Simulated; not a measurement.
# Al3Ru2: how settings move the results

The task, for Al3Ru2: sweep the k-point mesh on the displaced cell.

Computed with an electronic-structure code (DFT PBEsol, scalar-relativistic, plane waves, PAW, unless a step's input says otherwise).

1 further run of the same task is left out (set aside as unsound or not needed). Runs told in other sessions of the task aren't counted.

## Step 1: Starting point

It takes space group I4/mmm (No. 139, tetragonal). Conventional cell: a = 3.078 Å, b = 3.078 Å, c = 14.286 Å, α = 90.00°, β = 90.00°, γ = 90.00°. Al (site symmetry 4/mmm) is surrounded by 8 Ru at 2.65 Å and 2 Al at 2.77 Å. Around Al (site symmetry 4mm) lie 5 Ru at 2.51 to 2.86 Å and 5 Al at 2.70 to 2.77 Å. Ru (site symmetry 4mm) is surrounded by 9 Al at 2.51 to 2.86 Å.

As a file:

```xyz
5
Lattice="-1.5389 1.5389 7.1431 1.5389 -1.5389 7.1431 1.5389 1.5389 -7.1431" Properties=species:S:1:pos:R:3 pbc="T T T"
Al    0.0000    0.0000    0.0000
Al    0.0000    0.0000   11.5173
Al    0.0000    0.0000    2.7689
Ru    0.0000    0.0000    8.6556
Ru    0.0000    0.0000    5.6306
```

The structure comes from the Materials Project (structure only); it is used as listed.

## Step 2: The base input

Contents of input.yaml:

```yaml
crystal:
  lattice:
    - [-1.538900875, 1.538900875, 7.14310203]
    - [1.538900875, -1.538900875, 7.14310203]
    - [1.538900875, 1.538900875, -7.14310203]
  atoms:
    - { symbol: Al, position: [0.0, 0.0, 0.0] }
    - { symbol: Al, position: [0.80618462, 0.80618462, 0.0] }
    - { symbol: Al, position: [0.19381538, 0.19381538, 0.0] }
    - { symbol: Ru, position: [0.60586857, 0.60586857, 0.0] }
    - { symbol: Ru, position: [0.39413143, 0.39413143, 0.0] }
basis:
  ecutwfc: 420
kpoints:
  mp_grid: { grid: [16, 16, 16] }
hamiltonian:
  xc: pbesol
scf:
  occupations: { method: gaussian, width: 0.1 }
output:
  forces: true
  stress: true
  eigenvalues: true
  populations: true
```


The runs on the displaced cell use a copy made earlier, with the atoms moved and the axes strained (about 1 %) at random, so that forces and shear stress do not vanish.

## Step 3: K-point mesh on the displaced cell: 1×1×1

Contents of input.yaml:

```yaml
crystal:
  lattice:
    - [-1.5846213069, 1.58737526, 7.0880715461]
    - [1.5142696885, -1.4235815344, 7.0376275691]
    - [1.6072217161, 1.4461819435, -7.0527840329]
  atoms:
    - { symbol: Al, position: [-0.0326538363, 0.0178433993, -0.0249130608] }
    - { symbol: Al, position: [0.863806222, 0.7529634263, 0.0016917134] }
    - { symbol: Al, position: [0.2031287585, 0.1825306051, 0.0003583631] }
    - { symbol: Ru, position: [0.6469758986, 0.5900457088, 0.0291984464] }
    - { symbol: Ru, position: [0.3592498203, 0.3750955108, -0.0424644107] }
basis:
  ecutwfc: 420
kpoints:
  mp_grid: { grid: [1, 1, 1] }
hamiltonian:
  xc: pbesol
scf:
  occupations: { method: gaussian, width: 0.1 }
output:
  forces: true
  stress: true
  eigenvalues: true
```

Run with:

```
dft run input.yaml --threads 1 --pin off --max-ram 2560MiB --backend cpu --events-out ev --progress --plain --runs-dir out
```

What it wrote (excerpt; [...] marks lines left out):

```text
Warning: RAYON_NUM_THREADS=1 ignored (pool sized by the plan → 1); use --threads N
[...]
Pseudopotentials: kind: paw
Pseudopotential: Al, paw, valence charge 3, recommended cutoff 420 eV (normal), Al.paw
Pseudopotential: Ru, paw, valence charge 16, recommended cutoff 420 eV (normal), Ru.paw
Functional definition: PBEsol
[...]
Crystal: 5 atoms, lattice volume = 66.865 Å³
Basis set: ecut = 420 eV, 1311 PW (Γ), FFT grids on a1+a3, a2+a3, −a2, exchange–correlation on 48×48×100 points (8 copies of the dense FFT grid, shifted against one another)
Bands: 26, of which v1, the nominal top of the filled ones, is band 21 counted from 1 (20 counted from 0)
Symmetry: 1 space group operations
Space group: P1 (ITA 1), of the structure as read, at distance tolerance 4.1e-5 Å
k-points: 1
[...]
SCF iter   1: F=—  HF=-13212.322990 eV  |F-HF|=—  |Δ(HF+E_count)|=         —  Δρ=1.05e-1  dr2=1.31e1  ethr=1.77e-3  ⟨swp⟩=7.0  Hψ=124  notcnv=0
[...]
SCF iter  13: F=-13209.960318 eV  HF=-13209.960318 eV  |F-HF|=4.34e-8  |Δ(HF+E_count)|=   5.42e-9  Δρ=5.57e-6  dr2=4.63e-8  ethr=2.44e-10  ⟨swp⟩=6.0  Hψ=112  notcnv=0
[...]
SCF converged after 13 iterations
Free energy (F): -13209.960318 eV
[...]
E sigma→0 (E₀):  -13209.927447 eV
Entropy (-TS):   -0.065744 eV (-13.149 meV/atom)
Fermi energy:    16.275184 eV
[...]
--- Forces (eV/Å), atoms counted from 1 ---
  atom   1  Al    -0.28498289     0.29215230    -0.62626719
  atom   2  Al     1.21646325    -1.24369410     0.29195514
  atom   3  Al    -0.61678637     0.41271462    -0.14834944
  atom   4  Ru     0.10689410    -0.36007715    -1.51780090
  atom   5  Ru    -0.42159826     0.89893945     2.00056263
[...]
--- Stress (GPa, compression-positive) ---
       -1.825624      -5.475978       2.410592
       -5.475977       3.639913      -0.504725
        2.410586      -0.504704      21.542168
  P = ⅓ Tr σ = 7.7855 GPa (77.855 kbar)
--- Band table (eV) ---
  k-point 0: bands = ["-54.7889", "-54.6953", "-25.1247", "-25.0194", "-24.9772", "-24.8853", "-24.7694", "-24.6679", "4.2504", "7.2206", "7.8026", "11.7514", "12.5275", "12.7389", "14.1268", "14.3957", "14.7272", "15.0152", "15.2640", "16.1416", "16.2700", "18.4448", "19.8953", [...]
```

It took 1.8 s on 1 thread of AMD EPYC (Zen 3), shared host; peak memory 0.3 GiB.

Result: -2641.9855 eV/atom at zero smearing, pressure 7.79 GPa, largest force 2.233 eV/Å and no gap on the mesh.

## Step 4: K-point mesh on the displaced cell set to 2×2×4

Edit input.yaml of step 3 so:

```diff
@@ -14,3 +14,3 @@
 kpoints:
-  mp_grid: { grid: [1, 1, 1] }
+  mp_grid: { grid: [2, 2, 4] }
 hamiltonian:
```

Run with:

```
dft run input.yaml --threads 1 --pin off --max-ram 2560MiB --backend cpu --events-out ev --progress --plain --runs-dir out
```

What it wrote (excerpt; [...] marks lines left out):

```text
Warning: RAYON_NUM_THREADS=1 ignored (pool sized by the plan → 1); use --threads N
[...]
[... 4 set-up lines as earlier in the session ...]
[...]
Crystal: 5 atoms, lattice volume = 66.865 Å³
Basis set: ecut = 420 eV, 1311 PW (Γ), FFT grids on a1+a3, a2+a3, −a2, exchange–correlation on 48×48×100 points (8 copies of the dense FFT grid, shifted against one another)
Bands: 26, of which v1, the nominal top of the filled ones, is band 21 counted from 1 (20 counted from 0)
[... 2 set-up lines as earlier in the session ...]
k-points: 12 of 16 (time reversal used)
[...]
SCF iter   1: F=—  HF=-13209.595653 eV  |F-HF|=—  |Δ(HF+E_count)|=         —  Δρ=8.88e-3  dr2=6.77e-2  ethr=1.77e-3  ⟨swp⟩=6.8  Hψ=1515  notcnv=0
[...]
SCF iter   7: F=-13209.581223 eV  HF=-13209.581223 eV  |F-HF|=3.25e-9  |Δ(HF+E_count)|=   1.72e-8  Δρ=2.39e-6  dr2=4.58e-9  ethr=2.44e-10  ⟨swp⟩=3.8  Hψ=880  notcnv=0
[...]
SCF converged after 7 iterations
Free energy (F): -13209.581223 eV
[...]
E sigma→0 (E₀):  -13209.580943 eV
Entropy (-TS):   -0.000559 eV (-0.112 meV/atom)
Fermi energy:    15.098456 eV
[...]
--- Forces (eV/Å), atoms counted from 1 ---
  atom   1  Al    -0.77797230     1.30491547    -1.62245895
  atom   2  Al     1.80285230    -2.45219150    -1.16289791
  atom   3  Al    -0.47044237     0.77723530     0.42566318
  atom   4  Ru     0.45965549    -1.80826238     0.30942413
  atom   5  Ru    -1.01409147     2.17829997     2.05027946
[...]
--- Stress (GPa, compression-positive) ---
        1.939797      -4.111696       0.934444
       -4.111696       6.506712      -0.500472
        0.934444      -0.500472       8.463269
  P = ⅓ Tr σ = 5.6366 GPa (56.366 kbar)
--- Band table (eV; the first three rows and the last of 12) ---
[... band rows left out ...]
[...]
```

Wall time 3.2 s (1 thread of AMD EPYC (Zen 3), shared host); peak memory 0.34 GiB.

This run gives -2641.9162 eV/atom at zero smearing, pressure 5.64 GPa, largest force 3.258 eV/Å and no gap on the mesh.

## Step 5: K-point mesh on the displaced cell: 4×4×4

Edit input.yaml of step 4 so:

```diff
@@ -14,3 +14,3 @@
 kpoints:
-  mp_grid: { grid: [2, 2, 4] }
+  mp_grid: { grid: [4, 4, 4] }
 hamiltonian:
```

Run with:

```
dft run input.yaml --threads 1 --pin off --max-ram 2560MiB --backend cpu --events-out ev --progress --plain --runs-dir out
```

What it wrote (excerpt; [...] marks lines left out):

```text
Warning: RAYON_NUM_THREADS=1 ignored (pool sized by the plan → 1); use --threads N
[...]
[... 4 set-up lines as earlier in the session ...]
[...]
Crystal: 5 atoms, lattice volume = 66.865 Å³
Basis set: ecut = 420 eV, 1311 PW (Γ), FFT grids on a1+a3, a2+a3, −a2, exchange–correlation on 48×48×100 points (8 copies of the dense FFT grid, shifted against one another)
Bands: 26, of which v1, the nominal top of the filled ones, is band 21 counted from 1 (20 counted from 0)
[... 2 set-up lines as earlier in the session ...]
k-points: 36 of 64 (time reversal used)
[...]
SCF iter   1: F=—  HF=-13209.307010 eV  |F-HF|=—  |Δ(HF+E_count)|=         —  Δρ=6.57e-3  dr2=3.99e-2  ethr=1.77e-3  ⟨swp⟩=6.4  Hψ=4412  notcnv=0
[...]
SCF iter   6: F=-13209.298902 eV  HF=-13209.298902 eV  |F-HF|=1.04e-8  |Δ(HF+E_count)|=   6.65e-8  Δρ=4.54e-6  dr2=1.46e-8  ethr=2.44e-10  ⟨swp⟩=5.4  Hψ=3829  notcnv=0
[...]
SCF converged after 6 iterations
Free energy (F): -13209.298902 eV
[...]
E sigma→0 (E₀):  -13209.297418 eV
Entropy (-TS):   -0.002970 eV (-0.594 meV/atom)
Fermi energy:    15.170502 eV
[...]
--- Forces (eV/Å), atoms counted from 1 ---
  atom   1  Al    -0.75526392     1.26313519    -1.61302336
  atom   2  Al     1.77414783    -2.39509436    -1.28555283
  atom   3  Al    -0.48151748     0.76679887     0.54221077
  atom   4  Ru     0.46685792    -1.59063085     0.43852738
  atom   5  Ru    -1.00422085     1.95578358     1.91783212
[...]
--- Stress (GPa, compression-positive) ---
        2.187972      -5.574670       0.728537
       -5.574671       6.679061       0.570028
        0.728537       0.570028      10.629340
  P = ⅓ Tr σ = 6.4988 GPa (64.988 kbar)
--- Band table (eV; the first three rows and the last of 36) ---
[... band rows left out ...]
[...]
```

Wall time 8.8 s (1 thread of AMD EPYC (Zen 3), shared host); peak memory 0.38 GiB.

Read-out: -2641.8595 eV/atom at zero smearing, pressure 6.50 GPa, largest force 3.246 eV/Å and no gap on the mesh.

## Step 6: K-point mesh on the displaced cell set to 4×4×6

Edit input.yaml of step 5 so:

```diff
@@ -14,3 +14,3 @@
 kpoints:
-  mp_grid: { grid: [4, 4, 4] }
+  mp_grid: { grid: [4, 4, 6] }
 hamiltonian:
```

Run with:

```
dft run input.yaml --threads 1 --pin off --max-ram 2560MiB --backend cpu --events-out ev --progress --plain --runs-dir out
```

What it wrote (excerpt; [...] marks lines left out):

```text
Warning: RAYON_NUM_THREADS=1 ignored (pool sized by the plan → 1); use --threads N
[...]
[... 4 set-up lines as earlier in the session ...]
[...]
Crystal: 5 atoms, lattice volume = 66.865 Å³
Basis set: ecut = 420 eV, 1311 PW (Γ), FFT grids on a1+a3, a2+a3, −a2, exchange–correlation on 48×48×100 points (8 copies of the dense FFT grid, shifted against one another)
Bands: 26, of which v1, the nominal top of the filled ones, is band 21 counted from 1 (20 counted from 0)
[... 2 set-up lines as earlier in the session ...]
k-points: 52 of 96 (time reversal used)
[...]
SCF iter   1: F=—  HF=-13209.291435 eV  |F-HF|=—  |Δ(HF+E_count)|=         —  Δρ=4.91e-3  dr2=2.36e-2  ethr=1.77e-3  ⟨swp⟩=6.6  Hψ=6397  notcnv=0
[...]
SCF iter   7: F=-13209.286677 eV  HF=-13209.286677 eV  |F-HF|=6.08e-8  |Δ(HF+E_count)|=   6.33e-8  Δρ=4.63e-6  dr2=6.48e-8  ethr=2.44e-10  ⟨swp⟩=7.9  Hψ=6049  notcnv=0
[...]
SCF converged after 7 iterations
Free energy (F): -13209.286677 eV
[...]
E sigma→0 (E₀):  -13209.281221 eV
Entropy (-TS):   -0.010911 eV (-2.182 meV/atom)
Fermi energy:    14.840940 eV
[...]
--- Forces (eV/Å), atoms counted from 1 ---
  atom   1  Al    -0.76350868     1.24719490    -1.62092808
  atom   2  Al     1.79248607    -2.38804802    -1.06562799
  atom   3  Al    -0.47441463     0.76048337     0.37159909
  atom   4  Ru     0.44802412    -1.54269259     0.49647948
  atom   5  Ru    -1.00259890     1.92308480     1.81855973
[...]
--- Stress (GPa, compression-positive) ---
        4.311774      -5.502934       0.369927
       -5.502935       6.942035       1.330476
        0.369927       1.330477       8.559523
  P = ⅓ Tr σ = 6.6044 GPa (66.044 kbar)
--- Band table (eV; the first three rows and the last of 52) ---
[... band rows left out ...]
[...]
```

Run time: 13 s. Hardware: 1 thread of AMD EPYC (Zen 3), shared host; peak memory 0.4 GiB.

Read-out: -2641.8562 eV/atom at zero smearing, pressure 6.60 GPa, largest force 3.170 eV/Å and no gap on the mesh.

## Step 7: K-point mesh on the displaced cell: 6×6×8

Edit input.yaml of step 6 so:

```diff
@@ -14,3 +14,3 @@
 kpoints:
-  mp_grid: { grid: [4, 4, 6] }
+  mp_grid: { grid: [6, 6, 8] }
 hamiltonian:
```

Run with:

```
dft run input.yaml --threads 1 --pin off --max-ram 2560MiB --backend cpu --events-out ev --progress --plain --runs-dir out
```

What it wrote (excerpt; [...] marks lines left out):

```text
Warning: RAYON_NUM_THREADS=1 ignored (pool sized by the plan → 1); use --threads N
[...]
[... 4 set-up lines as earlier in the session ...]
[...]
Crystal: 5 atoms, lattice volume = 66.865 Å³
Basis set: ecut = 420 eV, 1311 PW (Γ), FFT grids on a1+a3, a2+a3, −a2, exchange–correlation on 48×48×100 points (8 copies of the dense FFT grid, shifted against one another)
Bands: 26, of which v1, the nominal top of the filled ones, is band 21 counted from 1 (20 counted from 0)
[... 2 set-up lines as earlier in the session ...]
k-points: 148 of 288 (time reversal used)
[...]
SCF iter   1: F=—  HF=-13209.311113 eV  |F-HF|=—  |Δ(HF+E_count)|=         —  Δρ=4.93e-3  dr2=2.24e-2  ethr=1.77e-3  ⟨swp⟩=6.4  Hψ=18029  notcnv=0
[...]
SCF iter   7: F=-13209.306160 eV  HF=-13209.306160 eV  |F-HF|=5.71e-8  |Δ(HF+E_count)|=   8.15e-8  Δρ=5.45e-6  dr2=6.22e-8  ethr=2.44e-10  ⟨swp⟩=7.9  Hψ=17460  notcnv=0
[...]
SCF converged after 7 iterations
Free energy (F): -13209.306160 eV
[...]
E sigma→0 (E₀):  -13209.303207 eV
Entropy (-TS):   -0.005907 eV (-1.181 meV/atom)
Fermi energy:    14.863305 eV
[...]
--- Forces (eV/Å), atoms counted from 1 ---
  atom   1  Al    -0.76543459     1.26329443    -1.63066710
  atom   2  Al     1.79436604    -2.41362816    -1.02443312
  atom   3  Al    -0.47772901     0.77713270     0.35055225
  atom   4  Ru     0.48364752    -1.55084108     0.57264273
  atom   5  Ru    -1.03486528     1.92407684     1.73197956
[...]
--- Stress (GPa, compression-positive) ---
        4.078786      -5.622583       0.506716
       -5.622583       7.342159       1.151317
        0.506716       1.151317       8.147177
  P = ⅓ Tr σ = 6.5227 GPa (65.227 kbar)
--- Band table (eV; the first three rows and the last of 148) ---
[... band rows left out ...]
[...]
```

Wall time 33 s (1 thread of AMD EPYC (Zen 3), shared host); peak memory 0.53 GiB.

This run gives -2641.8606 eV/atom at zero smearing, pressure 6.52 GPa, largest force 3.177 eV/Å and no gap on the mesh.

## Step 8: The sweep of the k-point mesh on the displaced cell side by side

Energies are per atom, extrapolated to zero smearing, and count from the run at 10×10×12. Pressure is positive in compression.

| mesh | ΔE (meV/atom) | pressure (GPa) | largest change of a force component (eV/Å) | irreducible points | SCF cycles | CPU time |
| --- | --- | --- | --- | --- | --- | --- |
| 1×1×1 | -125 | 7.79 | 2.062 | 1 | 13 | 1.7 s |
| 2×2×4 | -55.9 | 5.64 | 0.287 | 12 | 7 | 3.1 s |
| 4×4×4 | 0.82 | 6.50 | 0.260 | 36 | 6 | 8.7 s |
| 4×4×6 | 4.06 | 6.60 | 0.055 | 52 | 7 | 13 s |
| 6×6×8 | -0.34 | 6.52 | 0.031 | 148 | 7 | 33 s |
| 10×10×12 | 0.00 | 6.53 | 0.000 | 604 | 7 | 2 min |

Times: CPU seconds on a shared machine, a rough guide.

## Step 9: What came out

| quantity | value |
| --- | --- |
| k-point mesh on the displaced cell: within 10 and 1 meV/atom of 10×10×12 from | 4×4×4; 6×6×8 |

**Reading.** In the sweep of the k-point mesh on the displaced cell, 6×6×8 already comes within 1 meV/atom of the reference, and so do all later runs, at about 0.27 of the reference's time. That is measured against the best run here, which may itself be short of the limit. The error changes sign along the series, since a k mesh isn't variational, and a metal needs dense meshes to resolve its Fermi surface. Forces come within 0.01 eV/Å only at the reference itself.
